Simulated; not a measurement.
**C₂H₆GeO: a short trajectory**

What does C₂H₆GeO do in its first 50 fs at constant energy, with the temperature set to 700 K?

Computed with an electronic-structure code, Gaussian basis. Level: revPBE/6-31G*.

## Step 1: The relaxed structure

The geometry comes from an earlier relaxation with PBE0-D4 in a triple-zeta def2 set; it is a stationary point, not always the lowest conformer.

10 atoms, charge 0, spin multiplicity 1.

Atoms are counted from 1 here; the program's logs count them from 0.

Bond lengths: C1–C2 1.519 Å, C1–H5 1.095 Å, C1–H6 1.094 Å, C1–H7 1.095 Å, C2–Ge3 2.014 Å, C2–H8 1.099 Å, C2–H9 1.099 Å, Ge3–O4 1.789 Å, O4–H10 0.963 Å. Angles: C2–C1–H5 111.8°, C2–C1–H6 112.3°, C2–C1–H7 111.7°, H5–C1–H6 106.6°, H5–C1–H7 107.6°, H6–C1–H7 106.6°, C1–C2–Ge3 118.5°, C1–C2–H8 111.0°, C1–C2–H9 111.0°, Ge3–C2–H8 105.3°, Ge3–C2–H9 105.3°, H8–C2–H9 104.5°, C2–Ge3–O4 99.7°, Ge3–O4–H10 114.7°.

## Step 2: Dynamics

in.yaml

```yaml
crystal:
  periodic: [false, false, false]
  atoms:
    - {symbol: C, position_ang: [-0.824691, 0.531545, 0.018641]}
    - {symbol: C, position_ang: [-0.028724, -0.493784, 0.806867]}
    - {symbol: Ge, position_ang: [1.717510, -1.148652, 0.045372]}
    - {symbol: O, position_ang: [1.753181, -0.211377, -1.478112]}
    - {symbol: H, position_ang: [-1.110861, 0.152072, -0.967723]}
    - {symbol: H, position_ang: [-1.752040, 0.814592, 0.524718]}
    - {symbol: H, position_ang: [-0.257323, 1.455487, -0.133536]}
    - {symbol: H, position_ang: [-0.623451, -1.399412, 0.989479]}
    - {symbol: H, position_ang: [0.215086, -0.117687, 1.809958]}
    - {symbol: H, position_ang: [0.994413, 0.366015, -1.612662]}
basis:
  gaussian: {orbitals: "6-31G*"}
hamiltonian: {xc: {name: revPBE}}
md: {timestep: 1 fs, n_steps: 50, ensemble: nve, temperature: 700, initial_velocities: maxwell_boltzmann, seed: 86}
```

The run is started by

```sh
$ dft run in.yaml --threads 4 --pin off --events-out ev --progress --plain --max-ram 10444MiB
```

Output, shortened:

```text
Functional definition: revPBE
  name "revPBE"
  cite "Zhang & Yang, Phys. Rev. Lett. 80, 890 (1998) doi:10.1103/PhysRevLett.80.890"
  cite "Perdew, Burke & Ernzerhof, Phys. Rev. Lett. 77, 3865 (1996) doi:10.1103/PhysRevLett.77.3865"
[...]
1096 factors; their error is unknown
[...]
mean field -60723.90863597 eV, -2231.5624822284 hartree, gradient 6.3e-5 eV, S^2 0.000000; 0 other end points of the search recorded, 0 dependent functions left out
[...]
reference -60723.90867343 eV, -2231.5624836048 hartree; 29, 29 occupied and 63, 63 virtual orbitals, 1096 factors
md step     0: t =     0.00 fs  T =   700.0 K  F+E_penalty+E_count = -60723.90863597 eV  E_kin = 0.723856 eV  conserved = -60723.18477998 eV  (29 SCF iters)
[...]
md step    12: t =    12.00 fs  T =   376.3 K  F+E_penalty+E_count = -60723.55528238 eV  E_kin = 0.389144 eV  conserved = -60723.16613790 eV  (32 SCF iters)
[...]
md step    24: t =    24.00 fs  T =   393.9 K  F+E_penalty+E_count = -60723.57518551 eV  E_kin = 0.407337 eV  conserved = -60723.16784837 eV  (31 SCF iters)
[...]
md step    36: t =    36.00 fs  T =   351.0 K  F+E_penalty+E_count = -60723.52079924 eV  E_kin = 0.362977 eV  conserved = -60723.15782259 eV  (32 SCF iters)
[...]
md step    48: t =    48.00 fs  T =   289.2 K  F+E_penalty+E_count = -60723.46177139 eV  E_kin = 0.299024 eV  conserved = -60723.16274695 eV  (33 SCF iters)
[...]
md step    49: t =    49.00 fs  T =   274.2 K  F+E_penalty+E_count = -60723.44452001 eV  E_kin = 0.283500 eV  conserved = -60723.16102003 eV  (33 SCF iters)
[...]
md step    50: t =    50.00 fs  T =   303.9 K  F+E_penalty+E_count = -60723.47417098 eV  E_kin = 0.314244 eV  conserved = -60723.15992664 eV  (31 SCF iters)
Total energy: -60723.47420893 eV, -2231.5465173291 hartree
Atom 0 at    -0.938187     0.598984     0.101247 Å, force    -0.773748    -1.573185    -1.273710 eV/Å
Atom 1 at    -0.112452    -0.552199     0.820088 Å, force    -1.230178    -0.046556     0.690503 eV/Å
Atom 2 at     1.731999    -1.136922     0.037449 Å, force     0.000494    -0.741677     1.136147 eV/Å
Atom 3 at     1.867381    -0.275255    -1.529897 Å, force    -2.377903     1.821760    -0.697426 eV/Å
Atom 4 at    -1.455789     0.234766    -0.867171 Å, force     0.651322     0.320169     1.062682 eV/Å
Atom 5 at    -1.763042     1.090247     0.683112 Å, force     0.599930    -0.357087     0.032817 eV/Å
Atom 6 at    -0.219983     1.364453    -0.211896 Å, force     0.046945     0.494353     0.008829 eV/Å
Atom 7 at    -0.690276    -1.584939     1.053629 Å, force     0.853580     2.145763    -0.460874 eV/Å
Atom 8 at     0.103936    -0.056782     1.820460 Å, force     0.194725    -0.925857    -0.393739 eV/Å
Atom 9 at     0.984482     0.284487    -1.616908 Å, force     2.034833    -1.137683    -0.105229 eV/Å
Dipole moment:    -0.407445     0.193739     0.127759 e Å
```

Run time: 25 s. Hardware: 4 threads of Intel Xeon 6975P-C, shared host.

## Step 3: The trajectory

Every 4 steps, with energies from the start:

| time (fs) | T (K) | potential (meV) | conserved (meV) | C2–H8 (Å) |
| --- | --- | --- | --- | --- |
| 0.0 | 700 | 0.0 | 0.00 | 1.099 |
| 4.0 | 384 | 348.1 | 21.45 | 1.204 |
| 8.0 | 192 | 555.5 | 30.43 | 1.052 |
| 12.0 | 376 | 353.4 | 18.64 | 1.127 |
| 16.0 | 430 | 298.5 | 19.24 | 1.205 |
| 20.0 | 355 | 383.0 | 26.33 | 1.042 |
| 24.0 | 394 | 333.4 | 16.93 | 1.147 |
| 28.0 | 388 | 336.2 | 13.30 | 1.181 |
| 32.0 | 348 | 389.8 | 26.08 | 1.020 |
| 36.0 | 351 | 387.8 | 26.96 | 1.180 |
| 40.0 | 324 | 414.3 | 25.68 | 1.161 |
| 44.0 | 318 | 419.6 | 24.32 | 1.030 |
| 48.0 | 289 | 446.9 | 22.03 | 1.203 |

Positions (Å) and forces (eV/Å) at 50.0 fs:

```xyz
10

C    -0.938    0.599    0.101   -0.774   -1.573   -1.274
C    -0.112   -0.552    0.820   -1.230   -0.047    0.691
Ge    1.732   -1.137    0.037    0.000   -0.742    1.136
O     1.867   -0.275   -1.530   -2.378    1.822   -0.697
H    -1.456    0.235   -0.867    0.651    0.320    1.063
H    -1.763    1.090    0.683    0.600   -0.357    0.033
H    -0.220    1.364   -0.212    0.047    0.494    0.009
H    -0.690   -1.585    1.054    0.854    2.146   -0.461
H     0.104   -0.057    1.820    0.195   -0.926   -0.394
H     0.984    0.284   -1.617    2.035   -1.138   -0.105
```

## Step 4: Results

```
                              quantity                          value
                                length             50 steps of 1.0 fs
     temperature, first and last frame                     700, 304 K
              temperature, second half  mean 349 K, from 251 to 511 K
                swing of the potential                        556 meV
largest change of the conserved energy                      31.29 meV
                        range of C2–H8               1.020 to 1.217 Å
```

The conserved energy moves by 31.29 meV, 5.6 % of the potential's swing. C2–H8 swings most, by 0.20 Å; no bond breaks. A run of 50 fs gives no averages.
